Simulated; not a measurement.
**BGe+ (triplet): trial inputs and their diagnosis**

4 inputs are run for BGe+ (triplet) as typed; the log has to tell whether the result can be used and what must change.

Program: an electronic-structure code, Gaussian basis. Level of theory: the settings change from run to run. These are calculated values, not measurements.

9 further runs of the same task are left out: 4 that didn't finish, 5 set aside as unsound or not needed.

## 1. What is computed

The geometry is a PBE0/def2-TZVP stationary point (not a proven minimum) of the parent state, kept for this charge and spin. No spin-orbit coupling is included. The filled d shell of Ge may be among the frozen orbitals whatever the setting's name suggests; the logs give the count.

2 atoms, charge 1, spin multiplicity 3.

Atoms are counted from 1 here; the program's logs count them from 0.

Bond lengths: Ge1–B2 1.977 Å.

## 2. Input 1

in.yaml reads:

```yaml
crystal:
  periodic: [false, false, false]
  atoms:
    - {symbol: Ge, position_ang: [0.000000, 0.000000, 0.000000]}
    - {symbol: B, position_ang: [0.000000, 0.000000, 1.977400]}
basis:
  gaussian: {orbitals: cc-pVDZ}
total_charge: 1
correlation: {method: fic_mrcisd_q, electrons: valence, active_space: {window: {electrons: 4, orbitals: 4}}}
magnetization: {spin_polarized: true, initial_magnetization: 2}
```

Run with:

```bash
$ dft run in.yaml --threads 1 --pin off --events-out ev --progress --plain --max-ram 2393MiB
```

Standard output:

```text
Error: invalid value for `correlation.active_space`: it starts from restricted Hartree–Fock orbitals; set hamiltonian.xc: hf without magnetization.spin_polarized
```

Run time: 0.03 s. Hardware: 1 thread of Arm Neoverse N1, shared host.

**Diagnosis.** The run was refused. An active space is asked on unrestricted orbitals. To mend it, drop spin_polarized: true.

## 3. Input 2

in.yaml reads:

```yaml
crystal:
  periodic: [false, false, false]
  atoms:
    - {symbol: Ge, position_ang: [0.000000, 0.000000, 0.000000]}
    - {symbol: B, position_ang: [0.000000, 0.000000, 1.977400]}
basis:
  gaussian: {orbitals: def2-mTZVP}
total_charge: 1
magnetization: {spin_polarized: false, initial_magnetization: 2}
correlation: {active_space: {ras: {orbitals: [2, 2, 36], electrons: 3, max_holes: 2, max_particles: 2}, fixed_orbitals: true}}
```

The command is unchanged.

Standard output:

```text
Functional definition: HF
  name "HF"
  cite "Fock, Z. Phys. 61, 126 (1930) doi:10.1007/BF01340294"
  parent pbe
  exchange = exact_x
  correlation = 0
511 factors; integrals over basis functions are off by at most 8.6e-4 eV
mean field evaluation 1: about -57132.5566 eV, gradient 7.0e0 eV
mean field evaluation 2: about -57132.5605 eV, gradient 7.0e0 eV
mean field evaluation 4: about -57132.8120 eV, gradient 1.8e0 eV
mean field evaluation 8: about -57132.8912 eV, gradient 5.2e-2 eV
mean field evaluation 16: about -57133.2350 eV, gradient 1.4e0 eV
mean field evaluation 32: about -57132.8915 eV, gradient 1.3e-6 eV
mean field evaluation 64: about -57133.7306 eV, gradient 3.9e-1 eV
mean field -57133.73351415 eV, -2099.6259800095 hartree, gradient 1.3e-6 eV, S^2 2.000000; 9 other end points of the search recorded, 0 dependent functions left out
reference -57133.73351415 eV, -2099.6259800095 hartree; 19, 17 occupied and 36, 38 virtual orbitals, 511 factors
Error: 3 electrons in 40 orbitals form no window around the highest filled level of the reference
```

Run time: 4.3 s. Hardware: 1 thread of Arm Neoverse N1, shared host.

What is wrong: The run stopped with an error. The electron count of the restricted space is wrong. Fix: count the correlated electrons again.

## 4. Input 3

in.yaml reads:

```yaml
crystal:
  periodic: [false, false, false]
  atoms:
    - {symbol: Ge, position_ang: [0.000000, 0.000000, 0.000000]}
    - {symbol: B, position_ang: [0.000000, 0.000000, 1.977400]}
basis:
  gaussian: {orbitals: STO-3G}
total_charge: 1
magnetization: {spin_polarized: false, initial_magnetization: 2}
correlation: {active_space: {window: {electrons: 2, orbitals: 200}}}
```

The command is unchanged.

Standard output:

```text
Functional definition: HF
  name "HF"
  cite "Fock, Z. Phys. 61, 126 (1930) doi:10.1007/BF01340294"
  parent pbe
  exchange = exact_x
  correlation = 0
233 factors; integrals over basis functions are off by at most 3.8e-5 eV
mean field evaluation 1: about -56481.8484 eV, gradient 3.9e0 eV
mean field evaluation 2: about -56481.8551 eV, gradient 3.9e0 eV
mean field evaluation 4: about -56482.0272 eV, gradient 1.2e0 eV
mean field evaluation 8: about -56482.1374 eV, gradient 6.4e-2 eV
mean field evaluation 16: about -56482.3720 eV, gradient 1.3e0 eV
mean field evaluation 32: about -56482.1668 eV, gradient 6.9e-4 eV
mean field evaluation 64: about -56482.1742 eV, gradient 2.7e-2 eV
mean field evaluation 96: about -56482.2777 eV, gradient 7.4e-1 eV
mean field evaluation 128: about -56482.1743 eV, gradient 7.5e-3 eV
mean field -56483.48154122 eV, -2075.7296607610 hartree, gradient 2.5e-6 eV, S^2 2.000000; 13 other end points of the search recorded, 0 dependent functions left out
reference -56483.48154122 eV, -2075.7296607610 hartree; 19, 17 occupied and 4, 6 virtual orbitals, 233 factors
Error: 2 electrons in 200 orbitals form no window around the highest filled level of the reference
```

Run time: 1.9 s. Hardware: 1 thread of Arm Neoverse N1, shared host.

Diagnosis: The run stopped with an error. The active window can't be built from these electrons and orbitals. To mend it, choose counts that fit the spin, the electrons and the basis.

## 5. Input 4

in.yaml reads:

```yaml
crystal:
  periodic: [false, false, false]
  atoms:
    - {symbol: Ge, position_ang: [0.000000, 0.000000, 0.000000]}
    - {symbol: B, position_ang: [0.000000, 0.000000, 1.977400]}
basis:
  gaussian: {orbitals: def2-SVP}
total_charge: 1
correlation: {method: fic_mrcisd_q, electrons: outside_noble_gas, active_space: {window: {electrons: 4, orbitals: 4}}}
scf: {lower_state_search: light}
magnetization: {spin_polarized: true, initial_magnetization: 2}
```

The command is unchanged.

Standard output:

```text
Error: invalid value for `correlation.active_space`: it starts from restricted Hartree–Fock orbitals; set hamiltonian.xc: hf without magnetization.spin_polarized
```

Run time: 0.03 s. Hardware: 1 thread of Arm Neoverse N1, shared host.

Diagnosis: The run was refused. An active space is asked on unrestricted orbitals. Cure: drop spin_polarized: true.

## 6. Summary

```csv
input,level,ended,cause,time
1,"MRCISD+Q(4,4)/cc-pVDZ",refused,an active space is asked on unrestricted orbitals,0.03 s
2,CISD/def2-mTZVP,stopped by an error,the electron count of the restricted space is wrong,4.3 s
3,"CASSCF(2,200)/STO-3G",stopped by an error,the active window can't be built from these electrons and orbitals,1.9 s
4,"MRCISD+Q(4,4)/def2-SVP",refused,an active space is asked on unrestricted orbitals,0.03 s
```

2 refused, 2 stopped by an error.
